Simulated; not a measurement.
# TiO2: a stacking-fault curve, part 2 of 2

This session takes TiO2 and sets out to slide the crystal rigidly across a (0 0 1) plane.

DFT r2SCAN+U, scalar-relativistic, plane waves, PAW. Earlier steps stand in the parts before.

### Step 5. At f = 0.333

A COD entry behind a cell of this session may itself be a prediction, so a difference from it is no test against experiment.

The input, input.yaml:

```yaml
crystal:
  lattice:
    - [-2.7942485614, -4.8397804774, 0.0]
    - [2.7942485614, -4.8397804774, 0.0]
    - [0.0, -3.2261976662, 12.201250833]
  atoms:
    - { symbol: Ti, position: [0.2671000678, 0.1972423922, 0.8035666667] }
    - { symbol: Ti, position: [0.4337500678, 0.3638923922, 0.3035666667] }
    - { symbol: Ti, position: [0.67662123, 0.2115500678, 0.9702333333] }
    - { symbol: Ti, position: [0.84327123, 0.3782000678, 0.4702333333] }
    - { symbol: Ti, position: [0.2527923922, -0.21227877, 0.6369] }
    - { symbol: Ti, position: [0.4194423922, -0.04562877, 0.1369] }
    - { symbol: O, position: [0.3319899145, -0.1015801245, 0.7440324462] }
    - { symbol: O, position: [0.4986399145, 0.0650698755, 0.2440324462] }
    - { symbol: O, position: [-0.029917833, 0.2764399145, 0.9106991129] }
    - { symbol: O, position: [0.136732167, 0.4430899145, 0.4106991129] }
    - { symbol: O, position: [0.1206198755, 0.247832167, 0.0773657795] }
    - { symbol: O, position: [-0.0460301245, 0.081182167, 0.5773657795] }
    - { symbol: O, position: [0.716460293, 0.8436725845, 0.0297675538] }
    - { symbol: O, position: [0.549810293, 0.6770225845, 0.5297675538] }
    - { symbol: O, position: [0.5659225845, 0.1323525455, 0.8631008871] }
    - { symbol: O, position: [0.7325725845, 0.2990025455, 0.3631008871] }
    - { symbol: O, position: [0.1879025455, 0.494260293, 0.6964342205] }
    - { symbol: O, position: [0.3545525455, 0.660910293, 0.1964342205] }
basis:
  ecutwfc: 500
kpoints:
  mp_grid: { grid: [5, 5, 2] }
hamiltonian:
  xc: r2scan
  hubbard: { sites: [{ species: Ti, l: d, u_eff: 4.0 }] }
scf:
  occupations: { method: gaussian, width: 0.05 }
output:
  forces: true
  stress: true
  eigenvalues: true
```

The run is started by

```bash
$ dft run input.yaml --threads 2 --pin off --max-ram 5120MiB --backend cpu --events-out ev --progress --plain --runs-dir out
```

What it wrote (excerpt; [...] marks lines left out):

```text
Warning: RAYON_NUM_THREADS=2 ignored (pool sized by the plan → 2); use --threads N
Ti: projections on atomic orbitals take those of the free atom [Ne] 3s2 3p6 3d2 4s2, of charge +0.00 (hamiltonian.pseudopotentials.projection_atoms); the dataset's partial waves leave at most 4.1e-7 of an orbital's norm unspanned inside its sphere
O: projections on atomic orbitals take those of the free atom [He] 2s2 2p4, of charge +0.00 (hamiltonian.pseudopotentials.projection_atoms); the dataset's partial waves leave at most 1.9e-8 of an orbital's norm unspanned inside its sphere
[...]
Pseudopotentials: kind: paw
Pseudopotential: Ti, paw, valence charge 12, recommended cutoff 500 eV (meta_gga), Ti.paw
Pseudopotential: O, paw, valence charge 6, recommended cutoff 500 eV (meta_gga), O.paw
Functional definition: r2SCAN
[...]
Crystal: 18 atoms, lattice volume = 330.008 Å³
[...]
SCF converged after 14 iterations
Free energy (F): -21849.634276 eV
[...]
E sigma→0 (E₀):  -21849.634276 eV
Fermi energy:    3.683890 eV
[...]
--- Forces (eV/Å), atoms counted from 1 ---
  atom   1  Ti     0.04989081    -0.08184359    -0.60587586
  atom   2  Ti     0.09631410     0.13277964    -0.50622272
  atom   3  Ti    -2.11140450     2.47684655    -0.66123286
  atom   4  Ti    -0.09661436    -0.02947474    -0.76746633
  atom   5  Ti     0.08416472     0.02013776    -0.76207449
  atom   6  Ti     2.50315022     2.19572184     0.82103397
  atom   7  O      0.02949478    -0.30304689     0.45958613
  atom   8  O      0.07719879    -1.02139842     0.37940287
[...]
--- Stress (GPa, compression-positive) ---
       -2.565673       0.039187      -0.292656
        0.039190      -2.952090       0.003244
       -0.292656       0.003247       2.588707
  P = ⅓ Tr σ = -0.9764 GPa (-9.764 kbar)
--- Band table (eV; the first three rows and the last of 26) ---
[...]
Occupation matrices written to <dir>
```

Run time: 1.7 min. Hardware: 2 threads of Intel Xeon Platinum 8259CL at 2.50GHz (Skylake/Cascade Lake), shared host; peak memory 2.3 GiB.

### Step 6. At f = 0.500

The input, input.yaml:

```yaml
crystal:
  lattice:
    - [-2.7942485614, -4.8397804774, 0.0]
    - [2.7942485614, -4.8397804774, 0.0]
    - [0.0, -4.8397804774, 12.201250833]
  atoms:
    - { symbol: Ti, position: [0.1331455045, 0.0632878289, 0.8035666667] }
    - { symbol: Ti, position: [0.3831455045, 0.3132878289, 0.3035666667] }
    - { symbol: Ti, position: [0.5148833333, 0.0498121711, 0.9702333333] }
    - { symbol: Ti, position: [0.7648833333, 0.2998121711, 0.4702333333] }
    - { symbol: Ti, position: [0.1466211622, -0.31845, 0.6369] }
    - { symbol: Ti, position: [0.3966211622, -0.06845, 0.1369] }
    - { symbol: O, position: [0.2079597057, -0.2256103333, 0.7440324462] }
    - { symbol: O, position: [0.4579597057, 0.0243896667, 0.2440324462] }
    - { symbol: O, position: [-0.1817313751, 0.1246263724, 0.9106991129] }
    - { symbol: O, position: [0.0682686249, 0.3746263724, 0.4106991129] }
    - { symbol: O, position: [0.1077230001, 0.2349352916, 0.0773657795] }
    - { symbol: O, position: [-0.1422769999, -0.0150647084, 0.5773657795] }
    - { symbol: O, position: [0.7114980418, 0.8387103333, 0.0297675538] }
    - { symbol: O, position: [0.4614980418, 0.5887103333, 0.5297675538] }
    - { symbol: O, position: [0.4220436666, -0.0115263724, 0.8631008871] }
    - { symbol: O, position: [0.6720436666, 0.2384736276, 0.3631008871] }
    - { symbol: O, position: [0.0718069609, 0.3781647084, 0.6964342205] }
    - { symbol: O, position: [0.3218069609, 0.6281647084, 0.1964342205] }
basis:
  ecutwfc: 500
kpoints:
  mp_grid: { grid: [5, 5, 2] }
hamiltonian:
  xc: r2scan
  hubbard: { sites: [{ species: Ti, l: d, u_eff: 4.0 }] }
scf:
  occupations: { method: gaussian, width: 0.05 }
output:
  forces: true
  stress: true
  eigenvalues: true
  write_density: true
  write_potential: true
  elf: true
  volumetric_format: npy
```

The run is started by

```bash
$ dft run input.yaml --threads 2 --pin off --max-ram 5120MiB --backend cpu --events-out ev --progress --plain --runs-dir out
```

What it wrote (excerpt; [...] marks lines left out):

```text
Warning: RAYON_NUM_THREADS=2 ignored (pool sized by the plan → 2); use --threads N
Ti: projections on atomic orbitals take those of the free atom [Ne] 3s2 3p6 3d2 4s2, of charge +0.00 (hamiltonian.pseudopotentials.projection_atoms); the dataset's partial waves leave at most 4.1e-7 of an orbital's norm unspanned inside its sphere
O: projections on atomic orbitals take those of the free atom [He] 2s2 2p4, of charge +0.00 (hamiltonian.pseudopotentials.projection_atoms); the dataset's partial waves leave at most 1.9e-8 of an orbital's norm unspanned inside its sphere
[...]
[... 4 set-up lines as earlier in the session ...]
[...]
Crystal: 18 atoms, lattice volume = 330.008 Å³
[...]
SCF converged after 14 iterations
Free energy (F): -21843.640582 eV
[...]
E sigma→0 (E₀):  -21843.640582 eV
Fermi energy:    3.024765 eV
[...]
--- Forces (eV/Å), atoms counted from 1 ---
  atom   1  Ti     0.34428302    -0.05490915     0.55427724
  atom   2  Ti     0.07353963    -0.12028849     0.40361334
  atom   3  Ti    23.59147956     1.18789636   -23.95944802
  atom   4  Ti     0.06022634     0.05873328     0.37761795
  atom   5  Ti    -0.07060830     0.11365101     0.36547903
  atom   6  Ti     3.52259684     3.16195489    12.84381317
  atom   7  O     -0.12706679     0.23568968    -0.10109184
  atom   8  O     -0.26625507     0.19466604    -0.39103319
[...]
--- Stress (GPa, compression-positive) ---
        9.467082       0.526116      -7.813059
        0.526116       2.884290       1.809881
       -7.813057       1.809882      18.174727
  P = ⅓ Tr σ = 10.1754 GPa (101.754 kbar)
--- Band table (eV; the first three rows and the last of 26) ---
[...]
Occupation matrices written to <dir>
```

It took 2 min on 2 threads of Intel Xeon Platinum 8259CL at 2.50GHz (Skylake/Cascade Lake), shared host; peak memory 2.3 GiB.

Density in a lattice plane of the grid's cell (edges 5.59 and 13.13 Å, at 0.050 of the third edge), which holds Ti and O.

Ten even steps from ' ' (0.00 e/Å³) to '@' (8.64 e/Å³):
```
        ..@@**..::..
      ..::      --==
..==..::**..        
..@@%%              
  ..::              
                    
                    
                --..
                ----
                    
                    
                    
                    
        ..          
        **++        
        ..::        
      --..          
      ..::          
                    
        --%%::      
```
Columns run along the first of these edges and rows up along the second, over one cell in 10 and 20 even steps from the bottom left corner. Atoms in the plane (fractional): Ti at (0.13, 0.80), Ti at (0.51, 0.97), O at (0.46, 0.24).

ELF in the same plane.

Ten even steps from '0' (0.00) to '9' (0.84):
```
6022437399
7049832499
2738794177
4342995000
0362031000
1100000000
0000002774
6000005999
8200003899
4000000145
0010003300
0010006883
1001101786
0038961143
0039788100
0002899400
2426424100
3763610000
0574113200
0010754123
```
Columns run along the first of these edges and rows up along the second, over one cell in 10 and 20 even steps from the bottom left corner. Atoms in the plane (fractional): Ti at (0.13, 0.80), Ti at (0.51, 0.97), O at (0.46, 0.24).

Both are smooth fields of the valence electrons: close to the nuclei they are not physical.

Maxima of ELF outside the ion cores: 0.88 beside O, off the lines to its neighbours, 0.6 Å from O; 0.85 in the shell around O, 0.6 Å from O.

### Step 7. Point f = 0.667

The input, input.yaml:

```yaml
crystal:
  lattice:
    - [-2.7942485614, -4.8397804774, 0.0]
    - [2.7942485614, -4.8397804774, 0.0]
    - [0.0, -6.4533632885, 12.201250833]
  atoms:
    - { symbol: Ti, position: [-0.0008090589, -0.0706667345, 0.8035666667] }
    - { symbol: Ti, position: [0.3325409411, 0.2626832655, 0.3035666667] }
    - { symbol: Ti, position: [0.3531454367, -0.1119257255, 0.9702333333] }
    - { symbol: Ti, position: [0.6864954367, 0.2214242745, 0.4702333333] }
    - { symbol: Ti, position: [0.0404499322, -0.42462123, 0.6369] }
    - { symbol: Ti, position: [0.3737999322, -0.09127123, 0.1369] }
    - { symbol: O, position: [0.083929497, -0.349640542, 0.7440324462] }
    - { symbol: O, position: [0.417279497, -0.016290542, 0.2440324462] }
    - { symbol: O, position: [-0.3335449172, -0.0271871697, 0.9106991129] }
    - { symbol: O, position: [-0.0001949172, 0.3061628303, 0.4106991129] }
    - { symbol: O, position: [0.0948261246, 0.2220384161, 0.0773657795] }
    - { symbol: O, position: [-0.2385238754, -0.1113115839, 0.5773657795] }
    - { symbol: O, position: [0.7065357905, 0.833748082, 0.0297675538] }
    - { symbol: O, position: [0.3731857905, 0.500398082, 0.5297675538] }
    - { symbol: O, position: [0.2781647487, -0.1554052903, 0.8631008871] }
    - { symbol: O, position: [0.6115147487, 0.1779447097, 0.3631008871] }
    - { symbol: O, position: [-0.0442886236, 0.2620691239, 0.6964342205] }
    - { symbol: O, position: [0.2890613764, 0.5954191239, 0.1964342205] }
basis:
  ecutwfc: 500
kpoints:
  mp_grid: { grid: [5, 5, 2] }
hamiltonian:
  xc: r2scan
  hubbard: { sites: [{ species: Ti, l: d, u_eff: 4.0 }] }
scf:
  occupations: { method: gaussian, width: 0.05 }
output:
  forces: true
  stress: true
  eigenvalues: true
```

The run is started by

```bash
$ dft run input.yaml --threads 2 --pin off --max-ram 5120MiB --backend cpu --events-out ev --progress --plain --runs-dir out
```

What it wrote (excerpt; [...] marks lines left out):

```text
[...]
SCF converged after 22 iterations
Free energy (F): -21845.560827 eV
[...]
E sigma→0 (E₀):  -21845.560827 eV
Fermi energy:    4.272349 eV
[...]
--- Forces (eV/Å), atoms counted from 1 ---
  atom   1  Ti    -1.67951687    -1.15143457    -1.50505259
  atom   2  Ti    -0.36006190     0.45957040    -0.44749418
  atom   3  Ti     1.70934251    -0.63348772    -0.41973007
  atom   4  Ti    -0.08913918    -0.03224394    -0.61976051
  atom   5  Ti     0.07341688    -0.03557135    -0.65156710
  atom   6  Ti     2.46975802    -1.93927503     4.02181953
  atom   7  O      0.08420193    -0.16259081     0.35689256
  atom   8  O      0.19537417    -1.06332619     0.82504746
[...]
--- Stress (GPa, compression-positive) ---
       -1.635211       1.073597      -0.138707
        1.073598       2.656539      -1.295494
       -0.138721      -1.295490       7.028015
  P = ⅓ Tr σ = 2.6831 GPa (26.831 kbar)
--- Band table (eV; the first three rows and the last of 26) ---
[...]
Occupation matrices written to <dir>
```

Wall time 2.5 min (2 threads of Intel Xeon Platinum 8259CL at 2.50GHz (Skylake/Cascade Lake), shared host); peak memory 2.4 GiB.

### Step 8. The scan collected

All points in order; energies are free energies above the reference cell:

```csv
f,γ (mJ/m²),shear traction (GPa),gap on the mesh (eV)
0.000,0,0.0,4.46
0.167,2888,29.3,1.74
0.333,3283,-16.9,1.56
0.500,6833,1.5,2.68
0.667,5696,-4.1,0.75
```

### Step 9. Summary of results

The summary covers parts 1 to 2.

```
                      quantity                    value
  highest fault energy sampled  6833 mJ/m² at f = 0.500
largest shear traction sampled                 29.3 GPa
```

In words: The highest point computed is 6833 mJ/m², at f = 0.500; the true top can lie between points. The values are for rigid blocks: relaxation normal to the plane would bring them down. The gap on the mesh stays between 0.75 and 4.46 eV. Where forces pass 15 eV/Å atoms stand far too close, the PAW spheres overlap strongly and those numbers are rough.
